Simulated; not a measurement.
# C₅H₁₄Si: a spread of methods and bases

How do the results and run time of C₅H₁₄Si respond when the settings are drawn wide?

Program: an electronic-structure code, Gaussian basis. Level of theory: the settings change from run to run. These are calculated values, not measurements.

## Step 1: The geometry

The geometry comes from an earlier relaxation with PBE0-D4 in a triple-zeta def2 set; it is a stationary point, not always the lowest conformer.

SMILES `CC(C)(C)C[SiH3]`, 20 atoms, charge 0, spin multiplicity 1.

Atoms are counted from 1 here; the program's logs count them from 0.

Bond lengths: C1–C2 1.528 Å, C1–H7 1.094 Å, C1–H8 1.094 Å, C1–H9 1.094 Å, C2–C3 1.526 Å, C2–C4 1.526 Å, C2–C5 1.538 Å, C3–H10 1.093 Å, C3–H11 1.093 Å, C3–H12 1.094 Å, C4–H13 1.093 Å, C4–H14 1.094 Å, C4–H15 1.093 Å, C5–Si6 1.881 Å, C5–H16 1.098 Å, C5–H17 1.098 Å, Si6–H18 1.488 Å, Si6–H19 1.489 Å and more. Angles: C2–C1–H7 111.0°, C2–C1–H8 111.0°, C2–C1–H9 111.0°, H7–C1–H8 107.9°, H7–C1–H9 107.9°, H8–C1–H9 107.9°, C1–C2–C3 108.9°, C1–C2–C4 108.9°, C1–C2–C5 108.4°, C3–C2–C4 109.5°, C3–C2–C5 110.5°, C4–C2–C5 110.5°, C2–C3–H10 111.7°, C2–C3–H11 110.6°, C2–C3–H12 111.1°, H10–C3–H11 107.7°, H10–C3–H12 107.8°, H11–C3–H12 107.8° and more.

## Step 2: PBEsol/6-31G

Set apart from the defaults: multiplicity 3, density fitting with def2-universal-jkfit, relativity set to none.

Input file in.yaml:

```yaml
crystal:
  periodic: [false, false, false]
  atoms:
    - {symbol: C, position_ang: [-0.386476, -1.943284, 0.264631]}
    - {symbol: C, position_ang: [-0.028850, -0.517341, -0.150910]}
    - {symbol: C, position_ang: [1.445471, -0.470572, -0.542404]}
    - {symbol: C, position_ang: [-0.887352, -0.120389, -1.348606]}
    - {symbol: C, position_ang: [-0.299588, 0.418621, 1.039125]}
    - {symbol: Si, position_ang: [0.038086, 2.260305, 0.859395]}
    - {symbol: H, position_ang: [0.214444, -2.264358, 1.120090]}
    - {symbol: H, position_ang: [-0.208973, -2.646355, -0.554350]}
    - {symbol: H, position_ang: [-1.440146, -2.016031, 0.548334]}
    - {symbol: H, position_ang: [1.740673, 0.523104, -0.888789]}
    - {symbol: H, position_ang: [1.651506, -1.178378, -1.349905]}
    - {symbol: H, position_ang: [2.086104, -0.732435, 0.304550]}
    - {symbol: H, position_ang: [-0.638080, 0.880110, -1.711103]}
    - {symbol: H, position_ang: [-1.950160, -0.126265, -1.090297]}
    - {symbol: H, position_ang: [-0.739668, -0.819586, -2.176134]}
    - {symbol: H, position_ang: [0.284240, 0.079017, 1.904256]}
    - {symbol: H, position_ang: [-1.350933, 0.323844, 1.339696]}
    - {symbol: H, position_ang: [-0.785199, 2.885243, -0.211245]}
    - {symbol: H, position_ang: [-0.304775, 2.926139, 2.145918]}
    - {symbol: H, position_ang: [1.467971, 2.547908, 0.563846]}
basis:
  gaussian: {orbitals: 6-31G, fitting: {mean_field: def2-universal-jkfit}}
magnetization: {spin_polarized: true, initial_magnetization: 2}
hamiltonian: {xc: {name: PBEsol}, pseudopotentials: {relativity: none}}
```

On the command line:

```bash
> dft run in.yaml --threads 2 --pin off --events-out ev --progress --plain --max-ram 32768MiB --backend cpu
```

Standard output:

```text
Functional definition: PBEsol
  name "PBEsol"
  cite "Perdew et al., Phys. Rev. Lett. 100, 136406 (2008) doi:10.1103/PhysRevLett.100.136406"
  cite "Perdew, Burke & Ernzerhof, Phys. Rev. Lett. 77, 3865 (1996) doi:10.1103/PhysRevLett.77.3865"
  parent pbesol
  exchange = pbesol_x
  correlation = pbesol_c
755 factors; integrals over basis functions are off by at most 7.4e-2 eV
mean field evaluation 1: about -13211.9165 eV, gradient 5.7e1 eV
mean field evaluation 2: about -13137.5242 eV, gradient 1.2e2 eV
mean field evaluation 4: about -13223.6896 eV, gradient 2.6e1 eV
mean field evaluation 8: about -13230.2039 eV, gradient 1.2e0 eV
mean field evaluation 16: about -13230.2189 eV, gradient 4.2e-3 eV
mean field evaluation 32: about -13229.3279 eV, gradient 2.8e0 eV
mean field evaluation 64: about -13230.2036 eV, gradient 1.3e0 eV
mean field evaluation 96: about -13229.1817 eV, gradient 4.1e-1 eV
mean field -13230.21890648 eV, -486.2015770488 hartree, gradient 4.8e-6 eV, S^2 2.001256; 8 other end points of the search recorded, 0 dependent functions left out
reference -13230.21895036 eV, -486.2015786612 hartree; 30, 28 occupied and 56, 58 virtual orbitals, 755 factors
Total energy: -13230.21895036 eV, -486.2015786612 hartree
```

Run time: 11 s. Hardware: 2 threads of AMD EPYC 7R13, shared host.

⟨S²⟩ 2.001.

## Step 3: r2SCAN0/cc-pVTZ-DK

in.yaml: that of step 2 with these lines changed.

```diff
@@ -24,4 +24,3 @@
 basis:
-  gaussian: {orbitals: 6-31G, fitting: {mean_field: def2-universal-jkfit}}
-magnetization: {spin_polarized: true, initial_magnetization: 2}
-hamiltonian: {xc: {name: PBEsol}, pseudopotentials: {relativity: none}}
+  gaussian: {orbitals: cc-pVTZ-DK}
+hamiltonian: {xc: {name: r2SCAN0}}
```

On the command line:

```bash
> dft run in.yaml --threads 2 --pin off --events-out ev --progress --plain --max-ram 32768MiB --backend cuda --devices 0, --max-vram 18GiB
```

Standard output:

```text
Functional definition: r2SCAN0
  name "r2SCAN0"
  cite "Bursch, Neugebauer, Ehlert & Grimme, J. Chem. Phys. 156, 134105 (2022) doi:10.1063/5.0086040"
  cite "Furness, Kaplan, Ning, Perdew & Sun, J. Phys. Chem. Lett. 11, 8208 (2020) doi:10.1021/acs.jpclett.0c02405"
  cite "Furness, Kaplan, Ning, Perdew & Sun, J. Phys. Chem. Lett. 11, 9248 (2020) doi:10.1021/acs.jpclett.0c03077"
  parent r2scan
  parameter a = 0.25
  parameter k0 = 0.174
  parameter k1 = 0.065
  parameter a1 = 4.9479
  exchange = (1 - a)*r2scan_x(k0 = k0, k1 = k1, a1 = a1) + a*exact_x
  correlation = r2scan_c
1995 factors; their error is unknown
mean field evaluation 1: about -13295.8213 eV, gradient 7.1e1 eV
mean field evaluation 2: about -13290.9374 eV, gradient 8.1e1 eV
mean field evaluation 4: about -13307.5219 eV, gradient 3.5e0 eV
mean field evaluation 8: about -13307.5506 eV, gradient 6.9e-2 eV
mean field evaluation 16: about -13307.5582 eV, gradient 1.1e-4 eV
mean field -13307.55824551 eV, -489.0437453356 hartree, gradient 1.1e-5 eV, S^2 0.000000; 0 other end points of the search recorded, 0 dependent functions left out
reference -13307.55825727 eV, -489.0437457678 hartree; 29, 29 occupied and 351, 351 virtual orbitals, 1995 factors
Total energy: -13307.55825727 eV, -489.0437457678 hartree
Relativity: scalar
```

It took 7 s on 1 × H100 (card shared with other runs) with 2 threads of AMD EPYC 7R13, shared host; peak host memory 0.89 GiB.

## Step 4: LC-wPBE/def2-SVPD

Options: multiplicity 3, density fitting with def2-universal-jkfit, the search for lower states set to off.

in.yaml: that of step 3 with these lines changed.

```diff
@@ -24,3 +24,6 @@
 basis:
-  gaussian: {orbitals: cc-pVTZ-DK}
-hamiltonian: {xc: {name: r2SCAN0}}
+  gaussian: {orbitals: def2-SVPD, fitting: {mean_field: def2-universal-jkfit}}
+magnetization: {spin_polarized: true, initial_magnetization: 2}
+hamiltonian: {xc: {name: LC-wPBE}}
+scf: {lower_state_search: off}
+output: {forces: true}
```

On the command line:

```bash
> dft run in.yaml --threads 2 --pin off --events-out ev --progress --plain --max-ram 32768MiB --backend cpu
```

Standard output:

```text
Functional definition: LC-wPBE
  name "LC-wPBE"
  cite "Vydrov & Scuseria, J. Chem. Phys. 125, 234109 (2006) doi:10.1063/1.2409292"
  cite "Heyd & Scuseria, J. Chem. Phys. 120, 7274 (2004) doi:10.1063/1.1668634"
  cite "Ernzerhof & Perdew, J. Chem. Phys. 109, 3313 (1998) doi:10.1063/1.476928"
  cite "Perdew, Burke & Ernzerhof, Phys. Rev. Lett. 77, 3865 (1996) doi:10.1103/PhysRevLett.77.3865"
  parent pbe
  parameter omega = 0.4/bohr
  exchange = pbe_x_sr(omega) + exact_x_lr(omega)
  correlation = pbe_c
these checks for a lower state are left out or cut short: stability, starts, cluster_reference, orbital_swaps, neighbouring_geometries, increment
755 factors; integrals over basis functions are off by at most 3.3e-1 eV
755 factors; integrals over basis functions are off by at most 4.1e-5 eV
mean field evaluation 1: about -13266.8496 eV, gradient 2.8e1 eV
mean field evaluation 2: about -13269.1976 eV, gradient 2.1e1 eV
mean field evaluation 4: about -13271.5323 eV, gradient 2.0e0 eV
mean field evaluation 8: about -13271.7694 eV, gradient 3.7e-1 eV
mean field evaluation 16: about -13271.8202 eV, gradient 4.3e-2 eV
mean field evaluation 32: about -13271.8208 eV, gradient 2.1e-4 eV
mean field -13271.82079889 eV, -487.7304183958 hartree, gradient 7.4e-6 eV, S^2 2.005845; 0 other end points of the search recorded, 0 dependent functions left out
the calculation of the forces begins
reference -13271.82079890 eV, -487.7304183964 hartree; 30, 28 occupied and 206, 208 virtual orbitals, 755 factors
Total energy: -13271.82079890 eV, -487.7304183964 hartree
Atom 0 at    -0.386476    -1.943284     0.264631 Å, force    -0.400217    -0.101937     1.113748 eV/Å
Atom 1 at    -0.028850    -0.517341    -0.150910 Å, force     0.674454     1.983064    -1.090052 eV/Å
Atom 2 at     1.445471    -0.470572    -0.542404 Å, force     0.152334    -0.202951     0.004469 eV/Å
Atom 3 at    -0.887352    -0.120389    -1.348606 Å, force    -0.170765    -0.154292    -0.107398 eV/Å
Atom 4 at    -0.299588     0.418621     1.039125 Å, force    -1.090529    -7.031728     0.108935 eV/Å
Atom 5 at     0.038086     2.260305     0.859395 Å, force     1.108620     5.935858    -0.637157 eV/Å
Atom 6 at     0.214444    -2.264358     1.120090 Å, force     0.067405    -0.087562     0.104375 eV/Å
Atom 7 at    -0.208973    -2.646355    -0.554350 Å, force     0.133682     0.210121    -0.295762 eV/Å
Atom 8 at    -1.440146    -2.016031     0.548334 Å, force    -0.136941    -0.056955     0.033690 eV/Å
Atom 9 at     1.740673     0.523104    -0.888789 Å, force    -0.019673     0.110200    -0.009343 eV/Å
Atom 10 at     1.651506    -1.178378    -1.349905 Å, force    -0.046386    -0.153729    -0.135071 eV/Å
Atom 11 at     2.086104    -0.732435     0.304550 Å, force     0.105931    -0.001614     0.119874 eV/Å
Atom 12 at    -0.638080     0.880110    -1.711103 Å, force     0.049439     0.099806     0.014691 eV/Å
Atom 13 at    -1.950160    -0.126265    -1.090297 Å, force    -0.152414     0.037179     0.030502 eV/Å
Atom 14 at    -0.739668    -0.819586    -2.176134 Å, force     0.076130    -0.172361    -0.092776 eV/Å
Atom 15 at     0.284240     0.079017     1.904256 Å, force     0.791709     0.841866     0.505395 eV/Å
Atom 16 at    -1.350933     0.323844     1.339696 Å, force    -0.680376     1.062355    -0.002763 eV/Å
Atom 17 at    -0.785199     2.885243    -0.211245 Å, force    -0.301506    -0.686378    -0.166150 eV/Å
Atom 18 at    -0.304775     2.926139     2.145918 Å, force    -0.307663    -0.878446     0.512534 eV/Å
Atom 19 at     1.467971     2.547908     0.563846 Å, force     0.146765    -0.752495    -0.011739 eV/Å
Dipole moment:    -0.019105    -0.870458    -0.322840 e Å
Checks for a lower state left out: stability, starts, cluster_reference, orbital_swaps, neighbouring_geometries, increment
```

It took 14 s on 2 threads of AMD EPYC 7R13, shared host.

Largest force 7.117 eV/Å, dipole 4.46 D, ⟨S²⟩ 2.006.

## Step 5: SVWN5/cc-pVDZ

Set apart from the defaults: unrestricted orbitals.

in.yaml: that of step 4 with these lines changed.

```diff
@@ -24,6 +24,5 @@
 basis:
-  gaussian: {orbitals: def2-SVPD, fitting: {mean_field: def2-universal-jkfit}}
-magnetization: {spin_polarized: true, initial_magnetization: 2}
-hamiltonian: {xc: {name: LC-wPBE}}
-scf: {lower_state_search: off}
+  gaussian: {orbitals: cc-pVDZ}
+magnetization: {spin_polarized: true, initial_magnetization: 0}
+hamiltonian: {xc: {name: SVWN5}}
 output: {forces: true}
```

Same command.

Standard output:

```text
Functional definition: SVWN5
  name "SVWN5"
  cite "Dirac, Proc. Camb. Phil. Soc. 26, 376 (1930) doi:10.1017/S0305004100016108"
  cite "Slater, Phys. Rev. 81, 385 (1951) doi:10.1103/PhysRev.81.385"
  cite "Vosko, Wilk & Nusair, Can. J. Phys. 58, 1200 (1980) doi:10.1139/p80-159"
  exchange = slater_x
  correlation = vwn5_c
1950 factors; their error is unknown
mean field evaluation 1: about -13188.1478 eV, gradient 6.2e1 eV
mean field evaluation 2: about -13147.6546 eV, gradient 1.0e2 eV
mean field evaluation 4: about -13207.3414 eV, gradient 7.8e0 eV
mean field evaluation 8: about -13207.6111 eV, gradient 1.6e-1 eV
mean field evaluation 16: about -13207.5593 eV, gradient 1.6e-4 eV
mean field -13207.55932696 eV, -485.3688528604 hartree, gradient 3.3e-5 eV, S^2 0.000000; 0 other end points of the search recorded, 0 dependent functions left out
the calculation of the forces begins
reference -13207.55936560 eV, -485.3688542807 hartree; 29, 29 occupied and 129, 129 virtual orbitals, 1950 factors
Total energy: -13207.55936560 eV, -485.3688542807 hartree
Atom 0 at    -0.386476    -1.943284     0.264631 Å, force     0.183210     0.755529    -0.201757 eV/Å
Atom 1 at    -0.028850    -0.517341    -0.150910 Å, force     0.012762     0.013622    -0.030919 eV/Å
Atom 2 at     1.445471    -0.470572    -0.542404 Å, force    -0.776287    -0.030262     0.217482 eV/Å
Atom 3 at    -0.887352    -0.120389    -1.348606 Å, force     0.443611    -0.213126     0.639244 eV/Å
Atom 4 at    -0.299588     0.418621     1.039125 Å, force     0.235036    -0.035429    -0.696069 eV/Å
Atom 5 at     0.038086     2.260305     0.859395 Å, force    -0.036704    -0.323211    -0.033815 eV/Å
Atom 6 at     0.214444    -2.264358     1.120090 Å, force     0.355038    -0.173098     0.497805 eV/Å
Atom 7 at    -0.208973    -2.646355    -0.554350 Å, force     0.108407    -0.388265    -0.482427 eV/Å
Atom 8 at    -1.440146    -2.016031     0.548334 Å, force    -0.613634    -0.027743     0.163018 eV/Å
Atom 9 at     1.740673     0.523104    -0.888789 Å, force     0.157969     0.619433    -0.192662 eV/Å
Atom 10 at     1.651506    -1.178378    -1.349905 Å, force     0.104899    -0.413790    -0.469742 eV/Å
Atom 11 at     2.086104    -0.732435     0.304550 Å, force     0.362146    -0.156082     0.500640 eV/Å
Atom 12 at    -0.638080     0.880110    -1.711103 Å, force     0.160863     0.618915    -0.191703 eV/Å
Atom 13 at    -1.950160    -0.126265    -1.090297 Å, force    -0.616069    -0.009128     0.162525 eV/Å
Atom 14 at    -0.739668    -0.819586    -2.176134 Å, force     0.096557    -0.412743    -0.472611 eV/Å
Atom 15 at     0.284240     0.079017     1.904256 Å, force     0.335997    -0.192774     0.480064 eV/Å
Atom 16 at    -1.350933     0.323844     1.339696 Å, force    -0.593465    -0.053566     0.159166 eV/Å
Atom 17 at    -0.785199     2.885243    -0.211245 Å, force    -0.239053     0.168197    -0.315178 eV/Å
Atom 18 at    -0.304775     2.926139     2.145918 Å, force    -0.095560     0.183230     0.357322 eV/Å
Atom 19 at     1.467971     2.547908     0.563846 Å, force     0.414277     0.070292    -0.090384 eV/Å
Dipole moment:    -0.028219    -0.200336    -0.005201 e Å
```

Run time: 3.5 s. Hardware: 2 threads of AMD EPYC 7R13, shared host.

Largest force 0.807 eV/Å, dipole 0.97 D, ⟨S²⟩ 0.000.

## Step 6: PBE0/cc-pVTZ-DK

Set apart from the defaults: charge -1, multiplicity 2, coordinates scaled by 1.25, a grid of angular degree 47, D3(BJ) with three-body dispersion, high accuracy.

Input file in.yaml:

```yaml
crystal:
  periodic: [false, false, false]
  atoms:
    - {symbol: C, position_ang: [-0.483096, -2.429105, 0.330789]}
    - {symbol: C, position_ang: [-0.036062, -0.646676, -0.188637]}
    - {symbol: C, position_ang: [1.806839, -0.588214, -0.678005]}
    - {symbol: C, position_ang: [-1.109190, -0.150487, -1.685757]}
    - {symbol: C, position_ang: [-0.374485, 0.523276, 1.298906]}
    - {symbol: Si, position_ang: [0.047608, 2.825381, 1.074243]}
    - {symbol: H, position_ang: [0.268056, -2.830447, 1.400112]}
    - {symbol: H, position_ang: [-0.261216, -3.307944, -0.692938]}
    - {symbol: H, position_ang: [-1.800182, -2.520038, 0.685418]}
    - {symbol: H, position_ang: [2.175842, 0.653880, -1.110987]}
    - {symbol: H, position_ang: [2.064383, -1.472972, -1.687381]}
    - {symbol: H, position_ang: [2.607631, -0.915544, 0.380688]}
    - {symbol: H, position_ang: [-0.797600, 1.100137, -2.138878]}
    - {symbol: H, position_ang: [-2.437700, -0.157831, -1.362871]}
    - {symbol: H, position_ang: [-0.924585, -1.024482, -2.720167]}
    - {symbol: H, position_ang: [0.355300, 0.098772, 2.380319]}
    - {symbol: H, position_ang: [-1.688667, 0.404805, 1.674620]}
    - {symbol: H, position_ang: [-0.981499, 3.606554, -0.264056]}
    - {symbol: H, position_ang: [-0.380969, 3.657674, 2.682398]}
    - {symbol: H, position_ang: [1.834964, 3.184885, 0.704808]}
basis:
  gaussian: {orbitals: cc-pVTZ-DK, final_grid: {core_spheres: 20, valence_spheres: 16, degree: 47}}
total_charge: -1
magnetization: {spin_polarized: true, initial_magnetization: 1}
hamiltonian: {xc: {name: PBE0}, dispersion: d3bjatm}
accuracy: high
output: {forces: true}
```

On the command line:

```bash
> dft run in.yaml --threads 2 --pin off --events-out ev --progress --plain --max-ram 32768MiB --backend cuda --devices 0, --max-vram 18GiB
```

Standard output:

```text
Functional definition: PBE0
  name "PBE0"
  cite "Adamo & Barone, J. Chem. Phys. 110, 6158 (1999) doi:10.1063/1.478522"
  cite "Perdew, Burke & Ernzerhof, Phys. Rev. Lett. 77, 3865 (1996) doi:10.1103/PhysRevLett.77.3865"
  parent pbe
  parameter a = 0.25
  parameter kappa = 0.804
  parameter beta = 0.06672455060314922
  exchange = (1 - a)*pbe_x(kappa = kappa, mu = beta*pi^2/3) + a*exact_x
  correlation = pbe_c(beta = beta)
7138 factors; integrals over basis functions are off by at most 6.6e-8 eV
mean field evaluation 1: about -13281.8559 eV, gradient 2.3e1 eV
mean field evaluation 2: about -13277.9291 eV, gradient 3.6e1 eV
mean field evaluation 4: about -13284.7517 eV, gradient 2.7e0 eV
mean field evaluation 8: about -13284.8633 eV, gradient 2.5e-1 eV
mean field evaluation 16: about -13284.8641 eV, gradient 2.5e-3 eV
mean field evaluation 32: about -13284.8641 eV, gradient 9.1e-7 eV
mean field -13284.86408507 eV, -488.2097503221 hartree, gradient 9.0e-8 eV, S^2 0.758623; 3 other end points of the search recorded, 0 dependent functions left out
the calculation of the forces begins
reference -13284.86408947 eV, -488.2097504836 hartree; 30, 29 occupied and 350, 351 virtual orbitals, 7138 factors
Total energy: -13285.30897264 eV, -488.2260996386 hartree
Relativity: scalar
Atom 0 at    -0.483096    -2.429105     0.330789 Å, force    -0.065497    -0.652523    -0.093252 eV/Å
Atom 1 at    -0.036062    -0.646676    -0.188637 Å, force    -0.153524    -0.358127     0.289894 eV/Å
Atom 2 at     1.806839    -0.588214    -0.678005 Å, force     0.533673    -0.045465    -0.293544 eV/Å
Atom 3 at    -1.109190    -0.150487    -1.685757 Å, force    -0.235177     0.070243    -0.559360 eV/Å
Atom 4 at    -0.374485     0.523276     1.298906 Å, force    -0.593569    -1.939986     0.877632 eV/Å
Atom 5 at     0.047608     2.825381     1.074243 Å, force    -0.032345     0.086241     0.131043 eV/Å
Atom 6 at     0.268056    -2.830447     1.400112 Å, force    -2.401829     1.435183    -3.450752 eV/Å
Atom 7 at    -0.261216    -3.307944    -0.692938 Å, force    -0.681645     2.557801     3.083121 eV/Å
Atom 8 at    -1.800182    -2.520038     0.685418 Å, force     4.270449     0.433760    -1.145161 eV/Å
Atom 9 at     2.175842     0.653880    -1.110987 Å, force    -1.374385    -4.062092     1.510802 eV/Å
Atom 10 at     2.064383    -1.472972    -1.687381 Å, force    -0.896889     2.806576     3.251243 eV/Å
Atom 11 at     2.607631    -0.915544     0.380688 Å, force    -2.776321     1.068607    -3.419202 eV/Å
Atom 12 at    -0.797600     1.100137    -2.138878 Å, force    -0.950463    -4.125375     1.658270 eV/Å
Atom 13 at    -2.437700    -0.157831    -1.362871 Å, force     4.436502    -0.015277    -0.926776 eV/Å
Atom 14 at    -0.924585    -1.024482    -2.720167 Å, force    -0.555464     2.755841     3.368782 eV/Å
Atom 15 at     0.355300     0.098772     2.380319 Å, force    -2.131137     0.915762    -3.201049 eV/Å
Atom 16 at    -1.688667     0.404805     1.674620 Å, force     3.778798     0.030903    -1.160518 eV/Å
Atom 17 at    -0.981499     3.606554    -0.264056 Å, force     1.195886    -0.519692     1.380177 eV/Å
Atom 18 at    -0.380969     3.657674     2.682398 Å, force     0.502630    -0.381406    -1.627085 eV/Å
Atom 19 at     1.834964     3.184885     0.704808 Å, force    -1.869694    -0.060973     0.325735 eV/Å
Dipole moment:     0.023373    -1.208675    -0.591650 e Å
```

Wall time 30 s (1 × H100 (card shared with other runs) with 2 threads of AMD EPYC 7R13, shared host); peak host memory 1.7 GiB.

Largest force 4.547 eV/Å, ⟨S²⟩ 0.759.

[end of part 1 of 2]
